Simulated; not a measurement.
# WS₂: a line through a two-coordinate scan, part 2 of 2

Aim: follow the energy of WS2 (P-3m1, No. 164; 6 atoms in the cell) along one coordinate, equal normal strain along x, y and z, with the other held at amplitude of mode 4 (29 cm⁻¹) = −0.068 Å.

DFT PBE+D3(BJ), scalar-relativistic, plane waves, PAW. The steps go on from the part before.

### Step 6. Point (−0.068 Å, 0.83 %)

input.yaml

```yaml
crystal:
  lattice:
    - [3.1802474602, 0.0, 0.0]
    - [-1.5901237301, 2.7541750909, 0.0]
    - [0.0, 0.0, 12.2435358178]
  atoms:
    - { symbol: W, position: [0.3117104688, 0.6666666667, 0.7499331087] }
    - { symbol: W, position: [0.6882895312, 0.3333333333, 0.2500668913] }
    - { symbol: S, position: [0.3547033701, 0.6666666667, 0.1203774713] }
    - { symbol: S, position: [0.645302228, 0.3333333333, 0.6202447091] }
    - { symbol: S, position: [0.354697772, 0.6666666667, 0.3797552909] }
    - { symbol: S, position: [0.6452966299, 0.3333333333, 0.8796225287] }
basis:
  ecutwfc: 420
kpoints:
  mp_grid: { grid: [12, 12, 4] }
hamiltonian:
  xc: pbe
  dispersion: d3bj
scf:
  occupations: { method: gaussian, width: 0.05 }
output:
  forces: true
  stress: true
  eigenvalues: true
```

Run with:

```console
$ dft run input.yaml --threads 2 --pin off --max-ram 4096MiB --backend cpu --events-out ev --progress --plain --runs-dir out
```

Output:

```text
Warning: RAYON_NUM_THREADS=2 ignored (pool sized by the plan → 2); use --threads N
Engine: dft, x86_64-unknown-linux-gnu
Pseudopotentials: kind: paw
Pseudopotential: W, paw, valence charge 14, recommended cutoff 420 eV (normal), W.paw
Pseudopotential: S, paw, valence charge 6, recommended cutoff 420 eV (normal), S.paw
Functional definition: PBE
  parameter kappa = 0.804
  parameter beta = 0.06672455060314922
  exchange = pbe_x(kappa = kappa, mu = beta*pi^2/3)
  correlation = pbe_c(beta = beta)
Crystal: 6 atoms, lattice volume = 107.241 Å³
Basis set: ecut = 420 eV, 2081 PW (Γ), exchange–correlation on 48×48×180 points (8 copies of the dense FFT grid, shifted against one another)
Bands: 32, of which v1, the nominal top of the filled ones, is band 26 counted from 1 (25 counted from 0)
Symmetry: 2 space group operations
Space group: P-1 (ITA 2), of the structure as read, at distance tolerance 4.8e-5 Å
k-points: 292 of 576
Non-local potential: W, projectors of the file, l = 0: 3, l = 1: 2, l = 2: 2, l = 3: 1
Non-local potential: S, projectors of the file, l = 0: 2, l = 1: 2, l = 2: 2
PAW form: soft (Blöchl's): semilocal exchange-correlation on the pseudo side does not see the compensation charge
PAW one-centre angular grid: W, 590 points (default); XC on 64 Gauss nodes
PAW one-centre angular grid: S, 110 points (default); XC on 64 Gauss nodes
Initial density: superposition of atomic densities (neutral atoms: chi_scale 0, normalization atom), corrected by the library's trained network
Initial wavefunctions: pseudopotential atomic-orbital guess
Functional: x = pbe(κ = 0.804, μ = 0.2195149727645171), c = pbe(β = 0.06672455060314922)
SCF iter   1: F=—  HF=-24385.272618 eV  |F-HF|=—  |Δ(HF+E_count)|=         —  Δρ=4.97e-3  dr2=9.86e-3  ethr=1.77e-3  ⟨swp⟩=6.1  Hψ=43296  notcnv=0
preconditioner: auto → Resta (q_TF=auto, 2.418 Å⁻¹)  ε∞=7.7  [insulator: Δε(μ)=0.913 eV  Ē_g=8.301 eV  σ=0.050 eV  W_gap=1.00  n_scr=26 (ndim 8)  ℏωp=21.5 eV  f_vac=0.013  D(μ)=0.00/eV (n_scr^D=0)  ε∞_Penn≈7.7]
SCF iter   2: F=—  HF=-24385.278790 eV  |F-HF|=—  |Δ(HF+E_count)|=   6.17e-3  Δρ=2.76e-3  dr2=2.20e-3  ethr=1.90e-5  ⟨swp⟩=2.0  Hψ=15034  notcnv=0  defer=34
SCF iter   3: F=—  HF=-24385.283056 eV  |F-HF|=—  |Δ(HF+E_count)|=   4.27e-3  Δρ=8.54e-4  dr2=3.69e-4  ethr=4.24e-6  ⟨swp⟩=2.0  Hψ=13010  notcnv=0  defer=34
SCF iter   4: F=—  HF=-24385.283438 eV  |F-HF|=—  |Δ(HF+E_count)|=   3.82e-4  Δρ=8.08e-5  dr2=1.35e-5  ethr=7.10e-7  ⟨swp⟩=2.0  Hψ=13428  notcnv=0  defer=34
SCF iter   5: F=—  HF=-24385.283496 eV  |F-HF|=—  |Δ(HF+E_count)|=   5.79e-5  Δρ=2.48e-5  dr2=7.44e-7  ethr=2.59e-8  ⟨swp⟩=2.0  Hψ=13214  notcnv=0  defer=34
SCF iter   6: F=-24385.283496 eV  HF=-24385.283496 eV  |F-HF|=5.76e-8  |Δ(HF+E_count)|=   4.25e-7  Δρ=8.05e-6  dr2=8.36e-8  ethr=1.92e-10  ⟨swp⟩=9.3  Hψ=44927  notcnv=0
SCF 1 converged in 6 iterations: F = -24385.283496 eV  dr2 = 8.36e-8
SCF converged after 6 iterations
Free energy (F): -24385.283496 eV
Harris-Foulkes:  -24385.283496 eV  (|F-HF|=5.76e-8)
Internal energy: -24385.283496 eV  (E = F + TS)
E sigma→0 (E₀):  -24385.283496 eV
Fermi energy:    12.077208 eV
--- Per-component energies (eV) ---
  E_band       = -376.443447
  E_kinetic    = 1329.947574
  E_local      = -3393.872015  (includes V_loc(G=0)·N_el)
  E_nonlocal   = 114.619539
  E_hartree    = 1335.965427
  E_xc         = -923.529079
  E_vxc        = -829.080875  (∫ρ·V_xc dr)
  E_paw        = -19526.052353  (= ΣΔE_a)
  E_vpaw       = -269.989101  (= ΣTr[D̂ρ^β])
  E_aug_tail   = -0.000117  (compensation charges beyond the density's cutoff)
  E_ewald      = -3319.818461
  E_disp       = -2.544011  (pairwise vdW)
  E_smearing   = -0.000000  (= −TS)
  E_closure    = 0.000000  (closes the sum)
  Σ components = -24385.283496   (vs F -24385.283496, Δ=0.00e0)
--- Forces (eV/Å), atoms counted from 1 ---
  atom   1  W      0.03586962    -0.00114296     0.00051034
  atom   2  W     -0.03586962     0.00114296    -0.00051034
  atom   3  S     -0.00576528     0.00220296     0.42062022
  atom   4  S      0.00574840    -0.00222419     0.42187853
  atom   5  S     -0.00574840     0.00222419    -0.42187853
  atom   6  S      0.00576528    -0.00220296    -0.42062022
  max |Σ_I F_I| component: 5.55e-17 eV/Å
--- Stress (GPa, compression-positive) ---
       -3.835124      -0.036428       0.001759
       -0.036428      -3.823905      -0.000126
        0.001759      -0.000126      -4.227054
  P = ⅓ Tr σ = -3.9620 GPa (-39.620 kbar)
--- Band table (eV; the first three rows and the last of 292) ---
  k-point 0: bands = ["-62.9814", "-62.9814", "-27.2535", "-27.2534", "-27.0948", "-27.0947", "-27.0947", "-27.0947", "-3.8745", "-3.6015", "-2.4342", "-1.9358", "4.0551", "5.2153", "7.7478", "8.2220", "8.2299", "8.2416", "8.2462", "9.4044", "9.4071", "9.4620", "9.4787", "10.2258", "10.4125", "11.6214", "13.8175", "13.8185", "13.8412", "13.8567", "13.8631", "13.8691"]
  k-point 1: bands = ["-62.9814", "-62.9814", "-27.2535", "-27.2534", "-27.0948", "-27.0948", "-27.0947", "-27.0947", "-3.8425", "-3.6526", "-2.3523", "-2.0032", "4.1897", "4.9866", "8.0632", "8.2254", "8.2316", "8.2399", "8.2426", "9.4149", "9.4155", "9.4539", "9.4678", "9.5643", "10.9259", "11.5524", "13.8081", "13.8136", "13.8346", "13.8566", "13.8909", "13.9085"]
  k-point 2: bands = ["-62.9814", "-62.9814", "-27.2535", "-27.2535", "-27.0948", "-27.0948", "-27.0947", "-27.0947", "-3.7570", "-3.7560", "-2.1719", "-2.1704", "4.5463", "4.5489", "8.2337", "8.2339", "8.2356", "8.2357", "8.7638", "8.7666", "9.4343", "9.4345", "9.4414", "9.4417", "11.3293", "11.3316", "13.8064", "13.8069", "13.8427", "13.8427", "13.9498", "13.9503"]
  k-point 291: bands = ["-62.9646", "-62.9646", "-27.4253", "-27.4253", "-27.1924", "-27.1924", "-27.1732", "-27.1732", "-1.6291", "-1.6287", "-1.3861", "-1.3859", "4.5109", "4.5119", "5.6953", "5.6965", "6.6819", "6.6834", "7.6430", "7.6434", "8.7132", "8.7146", "9.7487", "9.7495", "10.0539", "10.0547", "13.8571", "13.8572", "14.2873", "14.2878", "14.9327", "14.9337"]
```

Wall time 7.4 s (2 threads of AMD EPYC 9R45 (Zen 5), shared host); peak memory 0.94 GiB.

On the map this point reads 37 meV.

### Step 7. Grid point (−0.068 Å, 1.67 %)

Edit input.yaml of step 6 so:

```diff
@@ -2,5 +2,5 @@
   lattice:
-    - [3.1802474602, 0.0, 0.0]
-    - [-1.5901237301, 2.7541750909, 0.0]
-    - [0.0, 0.0, 12.2435358178]
+    - [3.2067416372, 0.0, 0.0]
+    - [-1.6033708186, 2.7771197212, 0.0]
+    - [0.0, 0.0, 12.345534926]
   atoms:
```

Run with:

```console
$ dft run input.yaml --threads 2 --pin off --max-ram 4096MiB --backend cpu --events-out ev --progress --plain --runs-dir out
```

Output:

```text
[... 31 lines left out ...]
SCF 1 converged in 6 iterations: F = -24385.185919 eV  dr2 = 7.85e-8
SCF converged after 6 iterations
Free energy (F): -24385.185919 eV
Harris-Foulkes:  -24385.185919 eV  (|F-HF|=6.43e-8)
Internal energy: -24385.185919 eV  (E = F + TS)
E sigma→0 (E₀):  -24385.185919 eV
Fermi energy:    11.649189 eV
--- Per-component energies (eV) ---
  E_band       = -395.161526
  E_kinetic    = 1325.432522
  E_local      = -3426.653878  (includes V_loc(G=0)·N_el)
  E_nonlocal   = 114.445198
  E_hartree    = 1344.095191
  E_xc         = -921.846872
  E_vxc        = -826.844873  (∫ρ·V_xc dr)
  E_paw        = -19525.789437  (= ΣΔE_a)
  E_vpaw       = -269.733465  (= ΣTr[D̂ρ^β])
  E_aug_tail   = -0.000114  (compensation charges beyond the density's cutoff)
  E_ewald      = -3292.390041
  E_disp       = -2.478488  (pairwise vdW)
  E_smearing   = -0.000000  (= −TS)
  E_closure    = 0.000000  (closes the sum)
  Σ components = -24385.185919   (vs F -24385.185919, Δ=0.00e0)
--- Forces (eV/Å), atoms counted from 1 ---
  atom   1  W      0.03290244    -0.00104730     0.00047022
  atom   2  W     -0.03290244     0.00104730    -0.00047022
  atom   3  S     -0.00495320     0.00201451     0.80875992
  atom   4  S      0.00493243    -0.00203384     0.80987984
  atom   5  S     -0.00493243     0.00203384    -0.80987984
  atom   6  S      0.00495320    -0.00201451    -0.80875992
  max |Σ_I F_I| component: 0.00e0 eV/Å
--- Stress (GPa, compression-positive) ---
       -7.269661      -0.035126       0.001612
       -0.035126      -7.259806      -0.000117
        0.001612      -0.000117      -8.043751
  P = ⅓ Tr σ = -7.5244 GPa (-75.244 kbar)
--- Band table (eV; the first three rows and the last of 292) ---
  k-point 0: bands = ["-63.4348", "-63.4348", "-27.6801", "-27.6800", "-27.5429", "-27.5429", "-27.5429", "-27.5428", "-4.1043", "-3.8416", "-2.7301", "-2.2601", "3.8114", "4.9278", "7.4273", "7.8996", "7.9073", "7.9192", "7.9239", "9.0364", "9.0392", "9.0923", "9.1088", "9.8105", "10.0603", "11.1810", "13.3262", "13.3481", "13.3625", "13.3732", "13.3916", "13.3996"]
  k-point 1: bands = ["-63.4348", "-63.4348", "-27.6801", "-27.6800", "-27.5429", "-27.5429", "-27.5429", "-27.5428", "-4.0736", "-3.8908", "-2.6524", "-2.3233", "3.9406", "4.7077", "7.7341", "7.9030", "7.9090", "7.9175", "7.9202", "9.0467", "9.0473", "9.0845", "9.0982", "9.1960", "10.5258", "11.1168", "13.3261", "13.3432", "13.3597", "13.3851", "13.4016", "13.4268"]
  k-point 2: bands = ["-63.4348", "-63.4348", "-27.6801", "-27.6801", "-27.5429", "-27.5429", "-27.5428", "-27.5428", "-3.9913", "-3.9903", "-2.4819", "-2.4805", "4.2836", "4.2861", "7.9113", "7.9114", "7.9131", "7.9132", "8.4171", "8.4199", "9.0656", "9.0658", "9.0725", "9.0728", "10.9074", "10.9095", "13.3325", "13.3330", "13.3704", "13.3705", "13.4530", "13.4534"]
  k-point 291: bands = ["-63.4200", "-63.4200", "-27.8418", "-27.8418", "-27.6257", "-27.6257", "-27.6141", "-27.6141", "-1.9560", "-1.9556", "-1.7075", "-1.7074", "4.2547", "4.2557", "5.4205", "5.4217", "6.3780", "6.3794", "7.3275", "7.3279", "8.3497", "8.3510", "9.3508", "9.3516", "9.6840", "9.6848", "13.3630", "13.3632", "13.7845", "13.7849", "14.4584", "14.4594"]
```

Wall time 7.3 s (2 threads of AMD EPYC 9R45 (Zen 5), shared host); peak memory 0.96 GiB.

That is 134 meV from the zero.

### Step 8. Point (−0.068 Å, 2.50 %)

Edit input.yaml of step 7 so:

```diff
@@ -2,5 +2,5 @@
   lattice:
-    - [3.2067416372, 0.0, 0.0]
-    - [-1.6033708186, 2.7771197212, 0.0]
-    - [0.0, 0.0, 12.345534926]
+    - [3.2329204073, 0.0, 0.0]
+    - [-1.6164602037, 2.7997912012, 0.0]
+    - [0.0, 0.0, 12.4463197592]
   atoms:
```

Run with:

```console
$ dft run input.yaml --threads 2 --pin off --max-ram 4096MiB --backend cpu --events-out ev --progress --plain --runs-dir out
```

Output:

```text
Warning: RAYON_NUM_THREADS=2 ignored (pool sized by the plan → 2); use --threads N
[... 9 set-up lines as earlier in the session ...]
Crystal: 6 atoms, lattice volume = 112.658 Å³
Basis set: ecut = 420 eV, 2249 PW (Γ), exchange–correlation on 48×48×180 points (8 copies of the dense FFT grid, shifted against one another)
Bands: 32, of which v1, the nominal top of the filled ones, is band 26 counted from 1 (25 counted from 0)
[... 2 set-up lines as earlier in the session ...]
k-points: 292 of 576
[... 8 set-up lines as earlier in the session ...]
SCF iter   1: F=—  HF=-24385.020017 eV  |F-HF|=—  |Δ(HF+E_count)|=         —  Δρ=4.74e-3  dr2=1.06e-2  ethr=1.77e-3  ⟨swp⟩=6.0  Hψ=42342  notcnv=0
preconditioner: auto → Resta (q_TF=auto, 2.398 Å⁻¹)  ε∞=7.9  [insulator: Δε(μ)=0.956 eV  Ē_g=8.000 eV  σ=0.050 eV  W_gap=1.00  n_scr=26 (ndim 8)  ℏωp=21.0 eV  f_vac=0.018  D(μ)=0.00/eV (n_scr^D=0)  ε∞_Penn≈7.9]
SCF iter   2: F=—  HF=-24385.026768 eV  |F-HF|=—  |Δ(HF+E_count)|=   6.75e-3  Δρ=2.62e-3  dr2=2.03e-3  ethr=2.04e-5  ⟨swp⟩=2.1  Hψ=14810  notcnv=0  defer=48
SCF iter   3: F=—  HF=-24385.030728 eV  |F-HF|=—  |Δ(HF+E_count)|=   3.96e-3  Δρ=1.00e-3  dr2=4.13e-4  ethr=3.90e-6  ⟨swp⟩=2.0  Hψ=12762  notcnv=0  defer=48
SCF iter   4: F=—  HF=-24385.031388 eV  |F-HF|=—  |Δ(HF+E_count)|=   6.60e-4  Δρ=6.71e-5  dr2=8.30e-6  ethr=7.95e-7  ⟨swp⟩=2.0  Hψ=13577  notcnv=0  defer=48
SCF iter   5: F=—  HF=-24385.031468 eV  |F-HF|=—  |Δ(HF+E_count)|=   7.98e-5  Δρ=1.60e-5  dr2=3.03e-7  ethr=1.60e-8  ⟨swp⟩=2.0  Hψ=13209  notcnv=0  defer=48
SCF iter   6: F=-24385.031468 eV  HF=-24385.031468 eV  |F-HF|=5.52e-8  |Δ(HF+E_count)|=   1.84e-7  Δρ=5.80e-6  dr2=5.26e-8  ethr=1.92e-10  ⟨swp⟩=8.9  Hψ=41825  notcnv=0
SCF 1 converged in 6 iterations: F = -24385.031468 eV  dr2 = 5.26e-8
SCF converged after 6 iterations
Free energy (F): -24385.031468 eV
Harris-Foulkes:  -24385.031468 eV  (|F-HF|=5.52e-8)
Internal energy: -24385.031468 eV  (E = F + TS)
E sigma→0 (E₀):  -24385.031468 eV
Fermi energy:    11.238158 eV
--- Per-component energies (eV) ---
  E_band       = -413.132231
  E_kinetic    = 1321.198866
  E_local      = -3458.767284  (includes V_loc(G=0)·N_el)
  E_nonlocal   = 114.307273
  E_hartree    = 1352.167189
  E_xc         = -920.239713
  E_vxc        = -824.706640  (∫ρ·V_xc dr)
  E_paw        = -19525.552091  (= ΣΔE_a)
  E_vpaw       = -269.503971  (= ΣTr[D̂ρ^β])
  E_aug_tail   = -0.000104  (compensation charges beyond the density's cutoff)
  E_ewald      = -3265.729712
  E_disp       = -2.415892  (pairwise vdW)
  E_smearing   = -0.000000  (= −TS)
  E_closure    = 0.000000  (closes the sum)
  Σ components = -24385.031468   (vs F -24385.031468, Δ=0.00e0)
--- Forces (eV/Å), atoms counted from 1 ---
  atom   1  W      0.03020527    -0.00095953     0.00043466
  atom   2  W     -0.03020527     0.00095953    -0.00043466
  atom   3  S     -0.00422509     0.00184028     1.16155002
  atom   4  S      0.00420341    -0.00185890     1.16254299
  atom   5  S     -0.00420341     0.00185890    -1.16254299
  atom   6  S      0.00422509    -0.00184028    -1.16155002
  max |Σ_I F_I| component: 0.00e0 eV/Å
--- Stress (GPa, compression-positive) ---
      -10.264338      -0.033725       0.001468
       -0.033725     -10.255689      -0.000103
        0.001468      -0.000103     -11.381260
  P = ⅓ Tr σ = -10.6338 GPa (-106.338 kbar)
--- Band table (eV; the first three rows and the last of 292) ---
  k-point 0: bands = ["-63.8707", "-63.8707", "-28.0916", "-28.0916", "-27.9736", "-27.9736", "-27.9736", "-27.9736", "-4.3249", "-4.0719", "-3.0136", "-2.5700", "3.5772", "4.6508", "7.1208", "7.5895", "7.5972", "7.6092", "7.6139", "8.6832", "8.6862", "8.7375", "8.7538", "9.4130", "9.7205", "10.7596", "12.8541", "12.8884", "12.8965", "12.9229", "12.9381", "12.9478"]
  k-point 1: bands = ["-63.8707", "-63.8707", "-28.0916", "-28.0916", "-27.9736", "-27.9736", "-27.9736", "-27.9736", "-4.2953", "-4.1193", "-2.9399", "-2.6293", "3.7011", "4.4392", "7.4189", "7.5929", "7.5989", "7.6074", "7.6102", "8.6933", "8.6939", "8.7300", "8.7434", "8.8409", "10.1429", "10.6997", "12.8605", "12.8904", "12.8965", "12.9311", "12.9385", "12.9665"]
  k-point 2: bands = ["-63.8707", "-63.8707", "-28.0916", "-28.0916", "-27.9736", "-27.9736", "-27.9736", "-27.9736", "-4.2161", "-4.2152", "-2.7786", "-2.7773", "4.0310", "4.0334", "7.6013", "7.6014", "7.6031", "7.6031", "8.0841", "8.0868", "8.7117", "8.7119", "8.7184", "8.7187", "10.5033", "10.5053", "12.8753", "12.8758", "12.9141", "12.9143", "12.9784", "12.9787"]
  k-point 291: bands = ["-63.8577", "-63.8577", "-28.2443", "-28.2443", "-28.0431", "-28.0431", "-28.0384", "-28.0384", "-2.2692", "-2.2688", "-2.0172", "-2.0171", "4.0101", "4.0111", "5.1582", "5.1593", "6.0860", "6.0874", "7.0248", "7.0251", "8.0014", "8.0027", "8.9706", "8.9713", "9.3305", "9.3312", "12.8887", "12.8888", "13.3001", "13.3005", "13.9990", "14.0000"]
```

Run time: 7.1 s. Hardware: 2 threads of AMD EPYC 9R45 (Zen 5), shared host; peak memory 0.97 GiB.

On the map this point reads 289 meV.

### Step 9. Results

This closing draws on all 2 parts.

```
equal normal strain along x, y and z (%)  step  energy (meV)  slope (meV per %)  pressure (GPa)  band gap on the k-mesh (eV)  largest force on an atom (eV/Å)
                                   −2.50     3           342               −282            15.2                        0.779                             1.47
                                   −1.67     4           151               −181             9.6                        0.820                             0.94
                                   −0.83     5            39                −86             4.5                        0.857                             0.45
                                    0.00     –           3.6                  0             0.0                        0.888                             0.04
                                    0.83     6            37                 79            −4.0                        0.915                             0.42
                                    1.67     7           134                152            −7.5                        0.940                             0.81
                                    2.50     8           289                219           −10.6                        0.960                             1.16
```

Energies count from the relaxed high-symmetry cell. Rows without a step come from runs not printed here or follow by symmetry. Slopes come from the forces (and the stress, where the cell changes), not from differences of energies.

What this shows: Along the line the energy is lowest at 0.00 %, 3.6 meV from the zero. Energies and slopes round the minimum, fitted together, put the minimum at 0.000 %, with a curvature of about 99 meV per %². The highest point computed, at −2.50 %, lies 339 meV above the lowest. This is one cut through a surface in two coordinates; the map's lowest point lies off it. Spin-orbit coupling is left out, which matters for the bands of W.

The gaps are Kohn-Sham values of a semilocal functional, not quasiparticle or optical gaps. Such gaps usually fall short of the measured ones.
